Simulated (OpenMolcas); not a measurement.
# Re⁵⁺: CASSCF and CASPT2 terms and fine-structure levels, part 2 of 4

Aim: the low terms and levels of Re⁵⁺, with their order and spacing, then second-order correlation under several settings.

OpenMolcas 26.06; ANO-RCC-VTZP, DKH2, active space 2 electrons in 5 orbitals (5d), orbitals: per spin and parity.

### Step 7. CASPT2: IPEA 0, imaginary shift 0.1 (closed shells correlated: 5s 5p)

a.inp reads:

```
>>> COPY JOB001 $Project.JobIph
&CASPT2
Multistate=10 1 2 3 4 5 6 7 8 9 10
Frozen=14 16
IPEA=0.0
Imaginary=0.1
MaxIter=60
WThr=0.0 0.3 0.05
PrWF=0.5
NoMix
>>> COPY JOB002 $Project.JobIph
&CASPT2
Multistate=15 1 2 3 4 5 6 7 8 9 10 11 12 13 14 15
Frozen=14 16
IPEA=0.0
Imaginary=0.1
MaxIter=60
WThr=0.0 0.3 0.05
PrWF=0.5
NoMix
```

Standard output:

```text
Orbital specifications:
      -----------------------

      Symmetry species                           1   2
                                                ag  au
      Frozen orbitals                           14  16
      Inactive orbitals                          1   3
      Active orbitals                            5   0
      Secondary orbitals                        31  34
      Deleted orbitals                           0   0
      Number of basis functions                 51  53
Type of calculation                        MS-CASPT2
      Fock operator                              state-specific
      IPEA shift                                 0.00
      Real shift                                 0.00
      Imaginary shift                            0.10
      The input orbitals will be transformed to quasi-canonical
Reference energy:      -16671.4318011177
      E2 (Non-variational):      -0.2249102259
      Shift correction:          -0.0000657738
      E2 (Variational):          -0.2249759998
      Total energy:          -16671.6567771175
      Residual norm:              0.0000001894
      Reference weight:           0.96655
      Contributions to the CASPT2 correlation energy
      Active & Virtual Only:         -0.0041180257
      One Inactive Excited:          -0.0809203997
      Two Inactive Excited:          -0.1398718006
Reference energy:      -16671.4318011177
      E2 (Non-variational):      -0.2249466873
      Shift correction:          -0.0000658281
      E2 (Variational):          -0.2250125153
      Total energy:          -16671.6568136330
      Residual norm:              0.0000001910
      Reference weight:           0.96654
      Contributions to the CASPT2 correlation energy
      Active & Virtual Only:         -0.0041208545
      One Inactive Excited:          -0.0809421309
      Two Inactive Excited:          -0.1398837018
::    CASPT2 Root  1     Total energy: -16671.65677712
::    CASPT2 Root  2     Total energy: -16671.65681363
::    CASPT2 Root  3     Total energy: -16671.65607023
::    CASPT2 Root  4     Total energy: -16671.65585133
::    CASPT2 Root  5     Total energy: -16671.65638018
::    CASPT2 Root  6     Total energy: -16671.65699133
::    CASPT2 Root  7     Total energy: -16671.65582152
::    CASPT2 Root  8     Total energy: -16671.60503670
::    CASPT2 Root  9     Total energy: -16671.60503670
::    CASPT2 Root 10     Total energy: -16671.60503670
::    MS-CASPT2 Root  1     Total energy: -16671.65716672
::    MS-CASPT2 Root  2     Total energy: -16671.65699224
::    MS-CASPT2 Root  3     Total energy: -16671.65690883
::    MS-CASPT2 Root  4     Total energy: -16671.65640260
::    MS-CASPT2 Root  5     Total energy: -16671.65605949
::    MS-CASPT2 Root  6     Total energy: -16671.65588007
::    MS-CASPT2 Root  7     Total energy: -16671.65530001
::    MS-CASPT2 Root  8     Total energy: -16671.60503649
::    MS-CASPT2 Root  9     Total energy: -16671.60503494
::    MS-CASPT2 Root 10     Total energy: -16671.60503409
Orbital specifications:
      -----------------------

      Symmetry species                           1   2
                                                ag  au
      Frozen orbitals                           14  16
      Inactive orbitals                          1   3
      Active orbitals                            5   0
      Secondary orbitals                        31  34
      Deleted orbitals                           0   0
      Number of basis functions                 51  53
Type of calculation                        MS-CASPT2
      Fock operator                              state-specific
      IPEA shift                                 0.00
      Real shift                                 0.00
      Imaginary shift                            0.10
      The input orbitals will be transformed to quasi-canonical
Reference energy:      -16671.3789515320
      E2 (Non-variational):      -0.2384124258
      Shift correction:          -0.0003262151
      E2 (Variational):          -0.2387386409
      Total energy:          -16671.6176901729
      Residual norm:              0.0000000234
      Reference weight:           0.95496
      Contributions to the CASPT2 correlation energy
      Active & Virtual Only:         -0.0162600767
      One Inactive Excited:          -0.0775435655
      Two Inactive Excited:          -0.1446087837
Reference energy:      -16671.3789515320
      E2 (Non-variational):      -0.2384128679
      Shift correction:          -0.0003262050
      E2 (Variational):          -0.2387390729
      Total energy:          -16671.6176906049
      Residual norm:              0.0000000233
      Reference weight:           0.95496
      Contributions to the CASPT2 correlation energy
      Active & Virtual Only:         -0.0162599883
      One Inactive Excited:          -0.0775431862
      Two Inactive Excited:          -0.1446096934
::    CASPT2 Root  1     Total energy: -16671.61769017
::    CASPT2 Root  2     Total energy: -16671.61769060
::    CASPT2 Root  3     Total energy: -16671.61769182
::    CASPT2 Root  4     Total energy: -16671.61768977
::    CASPT2 Root  5     Total energy: -16671.61769182
::    CASPT2 Root  6     Total energy: -16671.58387237
::    CASPT2 Root  7     Total energy: -16671.58510531
::    CASPT2 Root  8     Total energy: -16671.58585565
::    CASPT2 Root  9     Total energy: -16671.58371864
::    CASPT2 Root 10     Total energy: -16671.58610426
::    CASPT2 Root 11     Total energy: -16671.58599507
::    CASPT2 Root 12     Total energy: -16671.58393408
::    CASPT2 Root 13     Total energy: -16671.58531480
::    CASPT2 Root 14     Total energy: -16671.58383695
::    CASPT2 Root 15     Total energy: -16671.48225994
::    MS-CASPT2 Root  1     Total energy: -16671.61771819
::    MS-CASPT2 Root  2     Total energy: -16671.61770053
::    MS-CASPT2 Root  3     Total energy: -16671.61769607
::    MS-CASPT2 Root  4     Total energy: -16671.61768463
::    MS-CASPT2 Root  5     Total energy: -16671.61767103
::    MS-CASPT2 Root  6     Total energy: -16671.58616295
::    MS-CASPT2 Root  7     Total energy: -16671.58603030
::    MS-CASPT2 Root  8     Total energy: -16671.58585244
::    MS-CASPT2 Root  9     Total energy: -16671.58532284
::    MS-CASPT2 Root 10     Total energy: -16671.58505645
::    MS-CASPT2 Root 11     Total energy: -16671.58401520
::    MS-CASPT2 Root 12     Total energy: -16671.58389002
::    MS-CASPT2 Root 13     Total energy: -16671.58379240
::    MS-CASPT2 Root 14     Total energy: -16671.58359935
::    MS-CASPT2 Root 15     Total energy: -16671.48225886
```

This run: 6.4 s of run time, 1 thread, shared host.

These are the single-state energies of the run (the lines without MS-).

Fine-structure levels, from the RASSI matrix with the averaged CASPT2 term energies on its diagonal:

```csv
Configuration,Term,J,E (cm⁻¹),Leading %
5d²,³F,2,0.0,88
5d²,³F,3,8320,100
5d²,³P,0,14680,92
5d²,³F,4,14950,88
5d²,¹D,2,16650,53
5d²,³P,1,19590,100
5d²,¹G,4,27510,88
5d²,³P,2,28060,62
5d²,¹S,0,51440,92
```

### Step 8. CASPT2: IPEA 0.25, imaginary shift 0.1 (closed shells correlated: 5s 5p), extended multistate

a.inp reads:

```
>>> COPY JOB001 $Project.JobIph
&CASPT2
XMultistate=10 1 2 3 4 5 6 7 8 9 10
Frozen=14 16
IPEA=0.25
Imaginary=0.1
MaxIter=60
WThr=0.0 0.3 0.05
PrWF=0.5
NoMix
>>> COPY JOB002 $Project.JobIph
&CASPT2
XMultistate=15 1 2 3 4 5 6 7 8 9 10 11 12 13 14 15
Frozen=14 16
IPEA=0.25
Imaginary=0.1
MaxIter=60
WThr=0.0 0.3 0.05
PrWF=0.5
NoMix
```

Standard output:

```text
Orbital specifications:
      -----------------------

      Symmetry species                           1   2
                                                ag  au
      Frozen orbitals                           14  16
      Inactive orbitals                          1   3
      Active orbitals                            5   0
      Secondary orbitals                        31  34
      Deleted orbitals                           0   0
      Number of basis functions                 51  53
Type of calculation                        XMS-CASPT2
      Fock operator                              state-average
      IPEA shift                                 0.25
      Real shift                                 0.00
      Imaginary shift                            0.10
      The input orbitals will be transformed to quasi-canonical
      The input states will be rotated to diagonalize the Fock operator
Reference energy:      -16671.4318011177
      E2 (Non-variational):      -0.2263257129
      Shift correction:          -0.0000668375
      E2 (Variational):          -0.2263925504
      Total energy:          -16671.6581936681
      Residual norm:              0.0000002531
      Reference weight:           0.96623
      Contributions to the CASPT2 correlation energy
      Active & Virtual Only:         -0.0053622031
      One Inactive Excited:          -0.0803446252
      Two Inactive Excited:          -0.1406188847
Reference energy:      -16671.4318011177
      E2 (Non-variational):      -0.2264802207
      Shift correction:          -0.0000669855
      E2 (Variational):          -0.2265472062
      Total energy:          -16671.6583483239
      Residual norm:              0.0000002543
      Reference weight:           0.96619
      Contributions to the CASPT2 correlation energy
      Active & Virtual Only:         -0.0054421937
      One Inactive Excited:          -0.0803669787
      Two Inactive Excited:          -0.1406710483
::    XMS-CASPT2 Root  1     Total energy: -16671.65740643
::    XMS-CASPT2 Root  2     Total energy: -16671.65710794
::    XMS-CASPT2 Root  3     Total energy: -16671.65692194
::    XMS-CASPT2 Root  4     Total energy: -16671.65679432
::    XMS-CASPT2 Root  5     Total energy: -16671.65651464
::    XMS-CASPT2 Root  6     Total energy: -16671.65644611
::    XMS-CASPT2 Root  7     Total energy: -16671.65608933
::    XMS-CASPT2 Root  8     Total energy: -16671.60445520
::    XMS-CASPT2 Root  9     Total energy: -16671.60441239
::    XMS-CASPT2 Root 10     Total energy: -16671.60401811
Orbital specifications:
      -----------------------

      Symmetry species                           1   2
                                                ag  au
      Frozen orbitals                           14  16
      Inactive orbitals                          1   3
      Active orbitals                            5   0
      Secondary orbitals                        31  34
      Deleted orbitals                           0   0
      Number of basis functions                 51  53
Type of calculation                        XMS-CASPT2
      Fock operator                              state-average
      IPEA shift                                 0.25
      Real shift                                 0.00
      Imaginary shift                            0.10
      The input orbitals will be transformed to quasi-canonical
      The input states will be rotated to diagonalize the Fock operator
Reference energy:      -16671.3789515320
      E2 (Non-variational):      -0.2342683679
      Shift correction:          -0.0000774505
      E2 (Variational):          -0.2343458184
      Total energy:          -16671.6132973504
      Residual norm:              0.0000003016
      Reference weight:           0.96409
      Contributions to the CASPT2 correlation energy
      Active & Virtual Only:         -0.0101912842
      One Inactive Excited:          -0.0835126716
      Two Inactive Excited:          -0.1405644121
Reference energy:      -16671.3789515320
      E2 (Non-variational):      -0.2388973725
      Shift correction:          -0.0001466301
      E2 (Variational):          -0.2390440026
      Total energy:          -16671.6179955346
      Residual norm:              0.0000009610
      Reference weight:           0.96035
      Contributions to the CASPT2 correlation energy
      Active & Virtual Only:         -0.0167706040
      One Inactive Excited:          -0.0766377459
      Two Inactive Excited:          -0.1454890226
::    XMS-CASPT2 Root  1     Total energy: -16671.61708801
::    XMS-CASPT2 Root  2     Total energy: -16671.61680041
::    XMS-CASPT2 Root  3     Total energy: -16671.61614625
::    XMS-CASPT2 Root  4     Total energy: -16671.61591950
::    XMS-CASPT2 Root  5     Total energy: -16671.61577820
::    XMS-CASPT2 Root  6     Total energy: -16671.58653876
::    XMS-CASPT2 Root  7     Total energy: -16671.58648573
::    XMS-CASPT2 Root  8     Total energy: -16671.58604196
::    XMS-CASPT2 Root  9     Total energy: -16671.58572233
::    XMS-CASPT2 Root 10     Total energy: -16671.58550193
::    XMS-CASPT2 Root 11     Total energy: -16671.58539395
::    XMS-CASPT2 Root 12     Total energy: -16671.58502078
::    XMS-CASPT2 Root 13     Total energy: -16671.58472674
::    XMS-CASPT2 Root 14     Total energy: -16671.58440641
::    XMS-CASPT2 Root 15     Total energy: -16671.48146945
```

This run took 2.6 s in all on 1 thread, shared host.


The roots that group into whole terms:

| configuration | term | E (cm⁻¹) | spread (cm-1) |
| --- | --- | --- | --- |
| 5d² | ³F | 0.0 | 289 |
| 5d² | ¹D | 8870 | 291 |
| 5d² | ³P | 11510 | 95 |
| 5d² | ¹G | 15630 | 463 |
| 5d² | ¹S | 38470 | 0 |

Levels with spin-orbit coupling, from the RASSI matrix with the averaged CASPT2 term energies on its diagonal:

```csv
Configuration,Term,J,E (cm⁻¹),g,Leading %,Second
5d²,³F,2,0.0,0.708,88,11 ¹D
5d²,³F,3,8270,1.084,100,
5d²,³P,0,14880,,92,8 ¹S
5d²,³F,4,14900,1.221,88,12 ¹G
5d²,¹D,2,16900,1.156,53,38 ³P
5d²,³P,1,19790,1.501,100,
5d²,¹G,4,27400,1.030,88,12 ³F
5d²,³P,2,28300,1.303,62,36 ¹D
5d²,¹S,0,51650,,92,8 ³P
```

### Step 9. CASPT2: IPEA 0.25, imaginary shift 0.1 (closed shells correlated: none)

a.inp reads:

```
>>> COPY JOB001 $Project.JobIph
&CASPT2
Multistate=10 1 2 3 4 5 6 7 8 9 10
Frozen=15 19
IPEA=0.25
Imaginary=0.1
MaxIter=60
WThr=0.0 0.3 0.05
PrWF=0.5
NoMix
>>> COPY JOB002 $Project.JobIph
&CASPT2
Multistate=15 1 2 3 4 5 6 7 8 9 10 11 12 13 14 15
Frozen=15 19
IPEA=0.25
Imaginary=0.1
MaxIter=60
WThr=0.0 0.3 0.05
PrWF=0.5
NoMix
```

Standard output:

```text
Orbital specifications:
      -----------------------

      Symmetry species                           1   2
                                                ag  au
      Frozen orbitals                           15  19
      Inactive orbitals                          0   0
      Active orbitals                            5   0
      Secondary orbitals                        31  34
      Deleted orbitals                           0   0
      Number of basis functions                 51  53
Type of calculation                        MS-CASPT2
      Fock operator                              state-specific
      IPEA shift                                 0.25
      Real shift                                 0.00
      Imaginary shift                            0.10
      The input orbitals will be transformed to quasi-canonical
Reference energy:      -16671.4318011177
      E2 (Non-variational):      -0.0040805702
      Shift correction:          -0.0000028891
      E2 (Variational):          -0.0040834593
      Total energy:          -16671.4358845770
      Residual norm:              0.0000000574
      Reference weight:           0.99899
      Contributions to the CASPT2 correlation energy
      Active & Virtual Only:         -0.0040805702
      One Inactive Excited:           0.0000000000
      Two Inactive Excited:           0.0000000000
Reference energy:      -16671.4318011177
      E2 (Non-variational):      -0.0040832693
      Shift correction:          -0.0000028963
      E2 (Variational):          -0.0040861656
      Total energy:          -16671.4358872833
      Residual norm:              0.0000000581
      Reference weight:           0.99898
      Contributions to the CASPT2 correlation energy
      Active & Virtual Only:         -0.0040832693
      One Inactive Excited:           0.0000000000
      Two Inactive Excited:           0.0000000000
::    CASPT2 Root  1     Total energy: -16671.43588458
::    CASPT2 Root  2     Total energy: -16671.43588728
::    CASPT2 Root  3     Total energy: -16671.43583083
::    CASPT2 Root  4     Total energy: -16671.43581440
::    CASPT2 Root  5     Total energy: -16671.43585424
::    CASPT2 Root  6     Total energy: -16671.43590100
::    CASPT2 Root  7     Total energy: -16671.43581227
::    CASPT2 Root  8     Total energy: -16671.38100509
::    CASPT2 Root  9     Total energy: -16671.38100508
::    CASPT2 Root 10     Total energy: -16671.38100509
::    MS-CASPT2 Root  1     Total energy: -16671.43590144
::    MS-CASPT2 Root  2     Total energy: -16671.43588763
::    MS-CASPT2 Root  3     Total energy: -16671.43588488
::    MS-CASPT2 Root  4     Total energy: -16671.43585430
::    MS-CASPT2 Root  5     Total energy: -16671.43583098
::    MS-CASPT2 Root  6     Total energy: -16671.43581671
::    MS-CASPT2 Root  7     Total energy: -16671.43580868
::    MS-CASPT2 Root  8     Total energy: -16671.38100509
::    MS-CASPT2 Root  9     Total energy: -16671.38100508
::    MS-CASPT2 Root 10     Total energy: -16671.38100508
Orbital specifications:
      -----------------------

      Symmetry species                           1   2
                                                ag  au
      Frozen orbitals                           15  19
      Inactive orbitals                          0   0
      Active orbitals                            5   0
      Secondary orbitals                        31  34
      Deleted orbitals                           0   0
      Number of basis functions                 51  53
Type of calculation                        MS-CASPT2
      Fock operator                              state-specific
      IPEA shift                                 0.25
      Real shift                                 0.00
      Imaginary shift                            0.10
      The input orbitals will be transformed to quasi-canonical
Reference energy:      -16671.3789515320
      E2 (Non-variational):      -0.0156889747
      Shift correction:          -0.0001924307
      E2 (Variational):          -0.0158814055
      Total energy:          -16671.3948329375
      Residual norm:              0.0000002103
      Reference weight:           0.98909
      Contributions to the CASPT2 correlation energy
      Active & Virtual Only:         -0.0156889747
      One Inactive Excited:           0.0000000000
      Two Inactive Excited:           0.0000000000
Reference energy:      -16671.3789515320
      E2 (Non-variational):      -0.0156888973
      Shift correction:          -0.0001924237
      E2 (Variational):          -0.0158813210
      Total energy:          -16671.3948328530
      Residual norm:              0.0000002090
      Reference weight:           0.98909
      Contributions to the CASPT2 correlation energy
      Active & Virtual Only:         -0.0156888973
      One Inactive Excited:           0.0000000000
      Two Inactive Excited:           0.0000000000
::    CASPT2 Root  1     Total energy: -16671.39483294
::    CASPT2 Root  2     Total energy: -16671.39483285
::    CASPT2 Root  3     Total energy: -16671.39483259
::    CASPT2 Root  4     Total energy: -16671.39483303
::    CASPT2 Root  5     Total energy: -16671.39483260
::    CASPT2 Root  6     Total energy: -16671.36067770
::    CASPT2 Root  7     Total energy: -16671.36088102
::    CASPT2 Root  8     Total energy: -16671.36101501
::    CASPT2 Root  9     Total energy: -16671.36065179
::    CASPT2 Root 10     Total energy: -16671.36105907
::    CASPT2 Root 11     Total energy: -16671.36104021
::    CASPT2 Root 12     Total energy: -16671.36068777
::    CASPT2 Root 13     Total energy: -16671.36092206
::    CASPT2 Root 14     Total energy: -16671.36067175
::    CASPT2 Root 15     Total energy: -16671.26528724
::    MS-CASPT2 Root  1     Total energy: -16671.39483321
::    MS-CASPT2 Root  2     Total energy: -16671.39483290
::    MS-CASPT2 Root  3     Total energy: -16671.39483281
::    MS-CASPT2 Root  4     Total energy: -16671.39483259
::    MS-CASPT2 Root  5     Total energy: -16671.39483255
::    MS-CASPT2 Root  6     Total energy: -16671.36106652
::    MS-CASPT2 Root  7     Total energy: -16671.36104684
::    MS-CASPT2 Root  8     Total energy: -16671.36101910
::    MS-CASPT2 Root  9     Total energy: -16671.36091775
::    MS-CASPT2 Root 10     Total energy: -16671.36087673
::    MS-CASPT2 Root 11     Total energy: -16671.36070753
::    MS-CASPT2 Root 12     Total energy: -16671.36067362
::    MS-CASPT2 Root 13     Total energy: -16671.36065691
::    MS-CASPT2 Root 14     Total energy: -16671.36064133
::    MS-CASPT2 Root 15     Total energy: -16671.26528722
```

Time for this run: 3.6 s (1 thread, shared host).

SS-CASPT2: lowest energy less the reference's lowest, -0.0041 hartree; reference weights 0.988 to 0.999. These are the single-state energies of the run (the lines without MS-).

The roots that group into whole terms:

| configuration | term | E (cm⁻¹) | spread (cm-1) |
| --- | --- | --- | --- |
| 5d² | ³F | 0.0 | 19 |
| 5d² | ¹D | 9000 | 0 |
| 5d² | ³P | 12040 | 0 |
| 5d² | ¹G | 16460 | 89 |
| 5d² | ¹S | 37440 | 0 |

Levels with spin-orbit coupling, from the RASSI matrix with the averaged CASPT2 term energies on its diagonal:

```
Configuration  Term  J  E (cm⁻¹)      g  Leading %  Second
          5d²    ³F  2       0.0  0.707         89   11 ¹D
          5d²    ³F  3      8260  1.084        100        
          5d²    ³F  4     14970  1.224         89   10 ¹G
          5d²    ³P  0     15260                92    8 ¹S
          5d²    ¹D  2     17150  1.148         55   36 ³P
          5d²    ³P  1     20290  1.501        100        
          5d²    ¹G  4     28120  1.026         89   10 ³F
          5d²    ³P  2     28660  1.311         63   35 ¹D
          5d²    ¹S  0     50720                92    8 ³P
```

(Part 2 of 4 ends here.)
